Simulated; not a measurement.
**BH5NPS: single points with varied inputs**

How do the results and run time of BH5NPS respond when the settings are drawn wide?

The runs use an electronic-structure code, Gaussian basis; the settings change from run to run.

## (1) The molecule

The structure was relaxed beforehand with PBE0-D4 in a triple-zeta def2 set.

SMILES `NBPS`, 9 atoms, charge 0, spin multiplicity 1.

Atoms are counted from 1 here; the program's logs count them from 0.

Bond lengths: N1–B2 1.383 Å, N1–H5 1.007 Å, N1–H6 1.007 Å, B2–P3 1.949 Å, B2–H7 1.196 Å, P3–S4 2.131 Å, P3–H8 1.420 Å, S4–H9 1.342 Å. Angles: B2–N1–H5 123.2°, B2–N1–H6 123.0°, H5–N1–H6 113.8°, N1–B2–P3 117.8°, N1–B2–H7 119.3°, P3–B2–H7 122.9°, B2–P3–S4 94.1°, B2–P3–H8 97.8°, S4–P3–H8 97.2°, P3–S4–H9 95.3°.

## (2) wB97/pcseg-2

Options: finite nuclei.

in.yaml reads:

```yaml
crystal:
  periodic: [false, false, false]
  atoms:
    - {symbol: N, position_ang: [0.614140, 1.314730, -0.950293]}
    - {symbol: B, position_ang: [0.768722, 0.115122, -0.279789]}
    - {symbol: P, position_ang: [-0.763335, -1.086519, -0.204418]}
    - {symbol: S, position_ang: [-1.030977, -0.857910, 1.897051]}
    - {symbol: H, position_ang: [-0.234637, 1.576098, -1.425609]}
    - {symbol: H, position_ang: [1.331105, 2.020667, -0.982246]}
    - {symbol: H, position_ang: [1.811131, -0.126262, 0.255181]}
    - {symbol: H, position_ang: [-0.046260, -2.311074, -0.161485]}
    - {symbol: H, position_ang: [-2.361389, -0.691049, 1.834607]}
basis:
  gaussian: {orbitals: pcseg-2, nuclear_model: gaussian}
hamiltonian: {xc: {name: wB97}}
output: {forces: true}
```

Launch:

```
$ dft run in.yaml --threads 2 --pin off --events-out ev --progress --plain --max-ram 4352MiB
```

The log of the run, shortened:

```text
Functional definition: wB97
  name "wB97"
  cite "Chai & Head-Gordon, J. Chem. Phys. 128, 084106 (2008) doi:10.1063/1.2834918"
  cite "Becke, J. Chem. Phys. 107, 8554 (1997) doi:10.1063/1.475007"
[...]
  # The coefficients of nought are those of the uniform gas.
[...]
      + integral(e_c_pw_opposite_spin*poly(b97_u_opposite, 1, cos1, cos2, cos3, cos4))
1104 factors; their error is unknown
322 factors; integrals over basis functions are off by at most 1.0e-4 eV
[...]
mean field -22374.33460910 eV, -822.2416310159 hartree, gradient 5.3e-5 eV, S^2 0.000000; 0 other end points of the search recorded, 0 dependent functions left out
[...]
reference -22374.33459689 eV, -822.2416305669 hartree; 24, 24 occupied and 174, 174 virtual orbitals, 1104 factors
Total energy: -22374.33459689 eV, -822.2416305669 hartree
Atom 0 at     0.614140     1.314730    -0.950293 Å, force    -0.028985     0.288319    -0.153533 eV/Å
Atom 1 at     0.768722     0.115122    -0.279789 Å, force     0.020115    -0.167881     0.063536 eV/Å
Atom 2 at    -0.763335    -1.086519    -0.204418 Å, force     0.110974    -0.127259     0.303760 eV/Å
Atom 3 at    -1.030977    -0.857910     1.897051 Å, force    -0.219983    -0.005949    -0.272239 eV/Å
Atom 4 at    -0.234637     1.576098    -1.425609 Å, force     0.048431    -0.018389     0.027623 eV/Å
Atom 5 at     1.331105     2.020667    -0.982246 Å, force    -0.041075    -0.046298     0.002385 eV/Å
Atom 6 at     1.811131    -0.126262     0.255181 Å, force     0.000972    -0.020909     0.018191 eV/Å
Atom 7 at    -0.046260    -2.311074    -0.161485 Å, force    -0.104468     0.127542    -0.019763 eV/Å
Atom 8 at    -2.361389    -0.691049     1.834607 Å, force     0.214019    -0.029177     0.030040 eV/Å
Dipole moment:     0.063452     0.390720    -0.360149 e Å
```

Wall time 10 s (2 threads of Arm Neoverse V1, shared host); peak memory 0.32 GiB.

Largest force 0.350 eV/Å, dipole 2.57 D.

## (3) PBE0-DH/def2-mTZVP

Set apart from the defaults: the search for lower states set to light.

in.yaml: that of step 2 with these lines changed.

```diff
@@ -13,4 +13,5 @@
 basis:
-  gaussian: {orbitals: pcseg-2, nuclear_model: gaussian}
-hamiltonian: {xc: {name: wB97}}
+  gaussian: {orbitals: def2-mTZVP}
+hamiltonian: {xc: {name: PBE0-DH}}
+scf: {lower_state_search: light}
 output: {forces: true}
```

The command is unchanged.

The log of the run, shortened:

```text
Functional definition: PBE0-DH
  name "PBE0-DH"
  cite "Brémond & Adamo, J. Chem. Phys. 135, 024106 (2011) doi:10.1063/1.3604569"
  cite "Perdew, Burke & Ernzerhof, Phys. Rev. Lett. 77, 3865 (1996) doi:10.1103/PhysRevLett.77.3865"
[...]
878 factors; integrals over basis functions are off by at most 1.1e-3 eV
[...]
mean field -22360.25371617 eV, -821.7241677448 hartree, gradient 5.7e-6 eV, S^2 0.000000; 0 other end points of the search recorded, 0 dependent functions left out
12 core orbitals not correlated: weight in the atoms' cores, before any rotation towards them, 1.000 or more for the frozen orbitals, at most 0.000 for the correlated occupied ones
reference -22360.25373661 eV, -821.7241684962 hartree; 12, 12 occupied and 73, 73 virtual orbitals, 878 factors
second order -16.68727109 eV of doubles, -0.00000000 eV of singles
[...]
Total energy: -22362.33964550 eV, -821.8008242338 hartree
Atom 0 at     0.614140     1.314730    -0.950293 Å, force    -0.003748    -0.069008     0.019332 eV/Å
Atom 1 at     0.768722     0.115122    -0.279789 Å, force     0.077878     0.058407    -0.013275 eV/Å
Atom 2 at    -0.763335    -1.086519    -0.204418 Å, force     0.181995    -0.071700    -0.107270 eV/Å
Atom 3 at    -1.030977    -0.857910     1.897051 Å, force    -0.011214     0.011378     0.148595 eV/Å
Atom 4 at    -0.234637     1.576098    -1.425609 Å, force     0.070981     0.014737     0.020038 eV/Å
Atom 5 at     1.331105     2.020667    -0.982246 Å, force    -0.056946    -0.034732    -0.007826 eV/Å
Atom 6 at     1.811131    -0.126262     0.255181 Å, force    -0.127419     0.020708    -0.056911 eV/Å
Atom 7 at    -0.046260    -2.311074    -0.161485 Å, force    -0.045237     0.054185    -0.053550 eV/Å
Atom 8 at    -2.361389    -0.691049     1.834607 Å, force    -0.086290     0.016025     0.050867 eV/Å
Dipole moment:     0.041082     0.416115    -0.374662 e Å
```

Run time: 5.5 s. Hardware: 2 threads of Arm Neoverse V1, shared host.

Largest force 0.223 eV/Å, dipole 2.70 D.

## (4) LC-wPBE/aug-cc-pVTZ

in.yaml: that of step 3 with these lines changed.

```diff
@@ -13,5 +13,3 @@
 basis:
-  gaussian: {orbitals: def2-mTZVP}
-hamiltonian: {xc: {name: PBE0-DH}}
-scf: {lower_state_search: light}
-output: {forces: true}
+  gaussian: {orbitals: aug-cc-pVTZ}
+hamiltonian: {xc: {name: LC-wPBE}}
```

Same command.

The log of the run, shortened:

```text
Functional definition: LC-wPBE
  name "LC-wPBE"
  cite "Vydrov & Scuseria, J. Chem. Phys. 125, 234109 (2006) doi:10.1063/1.2409292"
  cite "Heyd & Scuseria, J. Chem. Phys. 120, 7274 (2004) doi:10.1063/1.1668634"
  cite "Ernzerhof & Perdew, J. Chem. Phys. 109, 3313 (1998) doi:10.1063/1.476928"
  cite "Perdew, Burke & Ernzerhof, Phys. Rev. Lett. 77, 3865 (1996) doi:10.1103/PhysRevLett.77.3865"
  parent pbe
[...]
1428 factors; their error is unknown
693 factors; integrals over basis functions are off by at most 3.0e-5 eV
[...]
mean field -22367.59844981 eV, -821.9940817277 hartree, gradient 4.6e-5 eV, S^2 0.000000; 0 other end points of the search recorded, 0 dependent functions left out
reference -22367.59844982 eV, -821.9940817281 hartree; 24, 24 occupied and 283, 283 virtual orbitals, 1428 factors
Total energy: -22367.59844982 eV, -821.9940817281 hartree
```

Run time: 8 s. Hardware: 2 threads of Arm Neoverse V1, shared host; peak memory 0.83 GiB.

## (5) PBE0/STO-3G

Set apart from the defaults: density fitting with def2-universal-jkfit, finite nuclei, high accuracy, the search for lower states set to off.

in.yaml: that of step 4 with these lines changed.

```diff
@@ -13,3 +13,6 @@
 basis:
-  gaussian: {orbitals: aug-cc-pVTZ}
-hamiltonian: {xc: {name: LC-wPBE}}
+  gaussian: {orbitals: STO-3G, fitting: {mean_field: def2-universal-jkfit}, nuclear_model: gaussian}
+hamiltonian: {xc: {name: PBE0}}
+accuracy: high
+scf: {lower_state_search: off}
+output: {forces: true}
```

Launched as before.

The log of the run, shortened:

```text
Functional definition: PBE0
  name "PBE0"
  cite "Adamo & Barone, J. Chem. Phys. 110, 6158 (1999) doi:10.1063/1.478522"
  cite "Perdew, Burke & Ernzerhof, Phys. Rev. Lett. 77, 3865 (1996) doi:10.1103/PhysRevLett.77.3865"
  parent pbe
[...]
498 factors; integrals over basis functions are off by at most 8.7e-3 eV
[...]
mean field -22110.18970125 eV, -812.5344846960 hartree, gradient 1.4e-8 eV, S^2 0.000000; 0 other end points of the search recorded, 0 dependent functions left out
[...]
reference -22110.18970309 eV, -812.5344847636 hartree; 24, 24 occupied and 9, 9 virtual orbitals, 498 factors
Total energy: -22110.18970309 eV, -812.5344847636 hartree
Atom 0 at     0.614140     1.314730    -0.950293 Å, force     0.361041    -1.894801     1.124755 eV/Å
Atom 1 at     0.768722     0.115122    -0.279789 Å, force    -0.062177    -0.703727     0.313070 eV/Å
Atom 2 at    -0.763335    -1.086519    -0.204418 Å, force     0.364941     0.264035    -0.452507 eV/Å
Atom 3 at    -1.030977    -0.857910     1.897051 Å, force     0.546545    -0.062760     0.319233 eV/Å
Atom 4 at    -0.234637     1.576098    -1.425609 Å, force    -1.320786     0.539344    -0.787377 eV/Å
Atom 5 at     1.331105     2.020667    -0.982246 Å, force     1.109244     1.240559    -0.163421 eV/Å
Atom 6 at     1.811131    -0.126262     0.255181 Å, force    -0.615647     0.247473    -0.396821 eV/Å
Atom 7 at    -0.046260    -2.311074    -0.161485 Å, force     0.058418     0.324672     0.154938 eV/Å
Atom 8 at    -2.361389    -0.691049     1.834607 Å, force    -0.441580     0.045206    -0.111870 eV/Å
Dipole moment:    -0.024404     0.407367    -0.346032 e Å
Checks for a lower state left out: stability, starts, cluster_reference, orbital_swaps, neighbouring_geometries, increment
```

Run time: 1.1 s. Hardware: 2 threads of Arm Neoverse V1, shared host.

Largest force 2.233 eV/Å, dipole 2.57 D.

## (6) r2SCANh/6-31G

in.yaml: that of step 5 with these lines changed.

```diff
@@ -13,6 +13,4 @@
 basis:
-  gaussian: {orbitals: STO-3G, fitting: {mean_field: def2-universal-jkfit}, nuclear_model: gaussian}
-hamiltonian: {xc: {name: PBE0}}
-accuracy: high
-scf: {lower_state_search: off}
+  gaussian: {orbitals: 6-31G}
+hamiltonian: {xc: {name: r2SCANh}}
 output: {forces: true}
```

Same command.

The log of the run, shortened:

```text
Functional definition: r2SCANh
  name "r2SCANh"
  cite "Bursch, Neugebauer, Ehlert & Grimme, J. Chem. Phys. 156, 134105 (2022) doi:10.1063/5.0086040"
  cite "Furness, Kaplan, Ning, Perdew & Sun, J. Phys. Chem. Lett. 11, 8208 (2020) doi:10.1021/acs.jpclett.0c02405"
  cite "Furness, Kaplan, Ning, Perdew & Sun, J. Phys. Chem. Lett. 11, 9248 (2020) doi:10.1021/acs.jpclett.0c03077"
  parent r2scan
[...]
701 factors; integrals over basis functions are off by at most 2.8e-4 eV
[...]
mean field -22366.72889326 eV, -821.9621261140 hartree, gradient 6.4e-5 eV, S^2 0.000000; 0 other end points of the search recorded, 0 dependent functions left out
[...]
reference -22366.72890052 eV, -821.9621263807 hartree; 24, 24 occupied and 30, 30 virtual orbitals, 701 factors
Total energy: -22366.72890052 eV, -821.9621263807 hartree
Atom 0 at     0.614140     1.314730    -0.950293 Å, force    -0.053339     0.239617    -0.112724 eV/Å
Atom 1 at     0.768722     0.115122    -0.279789 Å, force     0.540681     0.119150    -0.025385 eV/Å
Atom 2 at    -0.763335    -1.086519    -0.204418 Å, force     0.010501    -0.148898    -2.215800 eV/Å
Atom 3 at    -1.030977    -0.857910     1.897051 Å, force     0.220509     0.149382     2.313632 eV/Å
Atom 4 at    -0.234637     1.576098    -1.425609 Å, force    -0.143051     0.000550    -0.072508 eV/Å
Atom 5 at     1.331105     2.020667    -0.982246 Å, force     0.134696     0.044947     0.015981 eV/Å
Atom 6 at     1.811131    -0.126262     0.255181 Å, force    -0.107425    -0.044604     0.007758 eV/Å
Atom 7 at    -0.046260    -2.311074    -0.161485 Å, force     0.203367    -0.470386    -0.091158 eV/Å
Atom 8 at    -2.361389    -0.691049     1.834607 Å, force    -0.805939     0.110241     0.180204 eV/Å
Dipole moment:     0.064862     0.476138    -0.438237 e Å
```

It took 2.5 s on 2 threads of Arm Neoverse V1, shared host.

Largest force 2.329 eV/Å, dipole 3.12 D.

## (7) wPBEh/def2-SVP

This run has charge -1, multiplicity 2.

in.yaml: that of step 6 with these lines changed.

```diff
@@ -13,4 +13,5 @@
 basis:
-  gaussian: {orbitals: 6-31G}
-hamiltonian: {xc: {name: r2SCANh}}
-output: {forces: true}
+  gaussian: {orbitals: def2-SVP}
+total_charge: -1
+magnetization: {spin_polarized: true, initial_magnetization: 1}
+hamiltonian: {xc: {name: wPBEh}}
```

Same command.

The log of the run, shortened:

```text
Functional definition: wPBEh
  name "wPBEh"
  cite "Heyd, Scuseria & Ernzerhof, J. Chem. Phys. 118, 8207 (2003) doi:10.1063/1.1564060"
  cite "Krukau, Vydrov, Izmaylov & Scuseria, J. Chem. Phys. 125, 224106 (2006) doi:10.1063/1.2404663"
  cite "Heyd & Scuseria, J. Chem. Phys. 120, 7274 (2004) doi:10.1063/1.1668634"
  cite "Ernzerhof & Perdew, J. Chem. Phys. 109, 3313 (1998) doi:10.1063/1.476928"
  cite "Perdew, Burke & Ernzerhof, Phys. Rev. Lett. 77, 3865 (1996) doi:10.1103/PhysRevLett.77.3865"
  parent pbe
[...]
865 factors; integrals over basis functions are off by at most 1.3e-3 eV
79 factors; integrals over basis functions are off by at most 5.2e-7 eV
[...]
mean field -22355.05259473 eV, -821.5330300576 hartree, gradient 2.1e-5 eV, S^2 0.752722; 0 other end points of the search recorded, 0 dependent functions left out
reference -22355.05263040 eV, -821.5330313681 hartree; 25, 24 occupied and 64, 65 virtual orbitals, 865 factors
Total energy: -22355.05263040 eV, -821.5330313681 hartree
```

It took 3.1 s on 2 threads of Arm Neoverse V1, shared host.

⟨S²⟩ 0.753.

## (8) SVWN5/STO-3G

Set apart from the defaults: a grid of angular degree 11.

in.yaml: that of step 7 with these lines changed.

```diff
@@ -13,5 +13,4 @@
 basis:
-  gaussian: {orbitals: def2-SVP}
-total_charge: -1
-magnetization: {spin_polarized: true, initial_magnetization: 1}
-hamiltonian: {xc: {name: wPBEh}}
+  gaussian: {orbitals: STO-3G, final_grid: {core_spheres: 5, valence_spheres: 4, degree: 11}}
+hamiltonian: {xc: {name: SVWN5}}
+output: {forces: true}
```

Launched as before.

The log of the run, shortened:

```text
Functional definition: SVWN5
  name "SVWN5"
  cite "Dirac, Proc. Camb. Phil. Soc. 26, 376 (1930) doi:10.1017/S0305004100016108"
  cite "Slater, Phys. Rev. 81, 385 (1951) doi:10.1103/PhysRev.81.385"
  cite "Vosko, Wilk & Nusair, Can. J. Phys. 58, 1200 (1980) doi:10.1139/p80-159"
[...]
401 factors; integrals over basis functions are off by at most 5.9e-5 eV
[...]
mean field -22025.22650667 eV, -809.4121448854 hartree, gradient 2.5e-5 eV, S^2 0.000000; 0 other end points of the search recorded, 0 dependent functions left out
[...]
reference -22025.22654819 eV, -809.4121464112 hartree; 24, 24 occupied and 9, 9 virtual orbitals, 401 factors
Total energy: -22025.22654819 eV, -809.4121464112 hartree
Atom 0 at     0.614140     1.314730    -0.950293 Å, force     0.471103    -2.237090     1.283185 eV/Å
Atom 1 at     0.768722     0.115122    -0.279789 Å, force    -0.229332    -0.741300     0.356349 eV/Å
Atom 2 at    -0.763335    -1.086519    -0.204418 Å, force     0.213896     0.637697    -0.649979 eV/Å
Atom 3 at    -1.030977    -0.857910     1.897051 Å, force     0.942640    -0.087167     0.488169 eV/Å
Atom 4 at    -0.234637     1.576098    -1.425609 Å, force    -1.712662     0.583742    -0.982111 eV/Å
Atom 5 at     1.331105     2.020667    -0.982246 Å, force     1.344273     1.422568    -0.125310 eV/Å
Atom 6 at     1.811131    -0.126262     0.255181 Å, force    -0.514738     0.214241    -0.350249 eV/Å
Atom 7 at    -0.046260    -2.311074    -0.161485 Å, force     0.234011     0.127997     0.175828 eV/Å
Atom 8 at    -2.361389    -0.691049     1.834607 Å, force    -0.749191     0.079311    -0.195880 eV/Å
Dipole moment:    -0.043342     0.426630    -0.337812 e Å
```

It took 0.35 s on 2 threads of Arm Neoverse V1, shared host.

Largest force 2.622 eV/Å, dipole 2.62 D.

## (9) RPBE/6-31G*

Options: the search for lower states set to light.

in.yaml: that of step 8 with these lines changed.

```diff
@@ -13,4 +13,5 @@
 basis:
-  gaussian: {orbitals: STO-3G, final_grid: {core_spheres: 5, valence_spheres: 4, degree: 11}}
-hamiltonian: {xc: {name: SVWN5}}
+  gaussian: {orbitals: "6-31G*"}
+hamiltonian: {xc: {name: RPBE}}
+scf: {lower_state_search: light}
 output: {forces: true}
```

Launched as before.

The log of the run, shortened:

```text
Functional definition: RPBE
  name "RPBE"
  cite "Hammer, Hansen & Nørskov, Phys. Rev. B 59, 7413 (1999) doi:10.1103/PhysRevB.59.7413"
  cite "Perdew, Burke & Ernzerhof, Phys. Rev. Lett. 77, 3865 (1996) doi:10.1103/PhysRevLett.77.3865"
[...]
969 factors; their error is unknown
[...]
mean field -22370.29888136 eV, -822.0933207566 hartree, gradient 3.6e-5 eV, S^2 0.000000; 0 other end points of the search recorded, 0 dependent functions left out
[...]
reference -22370.29891306 eV, -822.0933219216 hartree; 24, 24 occupied and 54, 54 virtual orbitals, 969 factors
Total energy: -22370.29891306 eV, -822.0933219216 hartree
Atom 0 at     0.614140     1.314730    -0.950293 Å, force    -0.003252     0.141673    -0.122227 eV/Å
Atom 1 at     0.768722     0.115122    -0.279789 Å, force     0.208451    -0.454228     0.220409 eV/Å
Atom 2 at    -0.763335    -1.086519    -0.204418 Å, force    -0.309126    -0.019510    -0.658801 eV/Å
Atom 3 at    -1.030977    -0.857910     1.897051 Å, force     0.247838     0.003301     0.747842 eV/Å
Atom 4 at    -0.234637     1.576098    -1.425609 Å, force    -0.478489     0.199181    -0.292468 eV/Å
Atom 5 at     1.331105     2.020667    -0.982246 Å, force     0.400728     0.432603    -0.033853 eV/Å
Atom 6 at     1.811131    -0.126262     0.255181 Å, force     0.235114    -0.037136     0.117113 eV/Å
Atom 7 at    -0.046260    -2.311074    -0.161485 Å, force     0.180738    -0.326012    -0.041824 eV/Å
Atom 8 at    -2.361389    -0.691049     1.834607 Å, force    -0.482001     0.060127     0.063809 eV/Å
Dipole moment:     0.054360     0.470504    -0.387139 e Å
```

It took 1.3 s on 2 threads of Arm Neoverse V1, shared host.

Largest force 0.788 eV/Å, dipole 2.94 D.

## (10) BLYP/def2-TZVPD

This run has atoms shaken by 0.15 Å, a point charge of 1.00 e beside it.

in.yaml reads:

```yaml
crystal:
  periodic: [false, false, false]
  atoms:
    - {symbol: N, position_ang: [0.627750, 1.288616, -1.240645]}
    - {symbol: B, position_ang: [0.790021, 0.078849, -0.334303]}
    - {symbol: P, position_ang: [-0.642517, -0.984616, -0.376392]}
    - {symbol: S, position_ang: [-0.882398, -0.895384, 2.028745]}
    - {symbol: H, position_ang: [-0.317318, 1.605967, -1.284467]}
    - {symbol: H, position_ang: [1.386336, 1.922294, -1.261107]}
    - {symbol: H, position_ang: [1.737950, -0.011547, 0.305773]}
    - {symbol: H, position_ang: [0.187545, -2.291532, -0.270936]}
    - {symbol: H, position_ang: [-2.376663, -1.177012, 1.606709]}
basis:
  gaussian: {orbitals: def2-TZVPD, point_charges: [{charge: 1.00, position_ang: [4.415, -0.737, -0.012]}]}
hamiltonian: {xc: {name: BLYP}}
output: {forces: true}
```

The command is unchanged.

The log of the run, shortened:

```text
Functional definition: BLYP
  name "BLYP"
  cite "Becke, Phys. Rev. A 38, 3098 (1988) doi:10.1103/PhysRevA.38.3098"
  cite "Lee, Yang & Parr, Phys. Rev. B 37, 785 (1988) doi:10.1103/PhysRevB.37.785"
[...]
1167 factors; their error is unknown
[...]
mean field -22372.45362673 eV, -822.1725061887 hartree, gradient 3.7e-5 eV, S^2 0.000000; 1 other end points of the search recorded, 0 dependent functions left out
[...]
reference -22372.45404325 eV, -822.1725214954 hartree; 24, 24 occupied and 184, 184 virtual orbitals, 1167 factors
Total energy: -22372.45404325 eV, -822.1725214954 hartree
Atom 0 at     0.627750     1.288616    -1.240645 Å, force     0.904786    -3.880939     2.684648 eV/Å
Atom 1 at     0.790021     0.078849    -0.334303 Å, force     0.173599     4.314281    -2.780994 eV/Å
Atom 2 at    -0.642517    -0.984616    -0.376392 Å, force    -1.221234    -3.542716     1.854470 eV/Å
Atom 3 at    -0.882398    -0.895384     2.028745 Å, force    -3.047924    -0.600041    -2.466410 eV/Å
Atom 4 at    -0.317318     1.605967    -1.284467 Å, force    -0.605781     0.707733    -0.745531 eV/Å
Atom 5 at     1.386336     1.922294    -1.261107 Å, force     0.420870     1.397681    -0.166215 eV/Å
Atom 6 at     1.737950    -0.011547     0.305773 Å, force     1.951349    -0.347928     0.621021 eV/Å
Atom 7 at     0.187545    -2.291532    -0.270936 Å, force    -0.934186     1.277656    -0.328191 eV/Å
Atom 8 at    -2.376663    -1.177012     1.606709 Å, force     2.781422     0.588867     1.279479 eV/Å
Dipole moment:    -0.536326     0.317944    -0.238306 e Å
```

It took 5.5 s on 2 threads of Arm Neoverse V1, shared host; peak memory 0.25 GiB.

Largest force 5.136 eV/Å, dipole 3.21 D.

## (11) All runs side by side

```tsv
level	charge	multiplicity	geometry	functions	energy (eV)	time
wB97/pcseg-2	0	1	relaxed	198	-22374.335	10 s
PBE0-DH/def2-mTZVP	0	1	relaxed	97	-22362.340	5.5 s
LC-wPBE/aug-cc-pVTZ	0	1	relaxed	307	-22367.598	8 s
PBE0/STO-3G	0	1	relaxed	33	-22110.190	1.1 s
r2SCANh/6-31G	0	1	relaxed	54	-22366.729	2.5 s
wPBEh/def2-SVP	-1	2	relaxed	89	-22355.053	3.1 s
SVWN5/STO-3G	0	1	relaxed	33	-22025.227	0.35 s
RPBE/6-31G*	0	1	relaxed	78	-22370.299	1.3 s
BLYP/def2-TZVPD	0	1	shaken, point charge	208	-22372.454	5.5 s
```

## (12) Results

```
                                         quantity                 value
                                             runs                     9
                                         quickest  SVWN5/STO-3G, 0.35 s
                                          slowest    wB97/pcseg-2, 10 s
spread of total energies, same state and geometry              349.1 eV
                  dipole, same state and geometry        2.57 to 3.12 D
```

**Reading.** wB97/pcseg-2 took 29 times as long as SVWN5/STO-3G. The jobs differ in tasks and options as well as level. The totals spread over 349 eV; they can't be compared across methods or bases. At the PBE0-D4/def2-TZVP geometry and in the same state, runs without warnings or point charges leave forces up to 2.62 eV/Å (SVWN5/STO-3G). At that geometry and state the dipole changes by 22 % between the lowest and highest value.
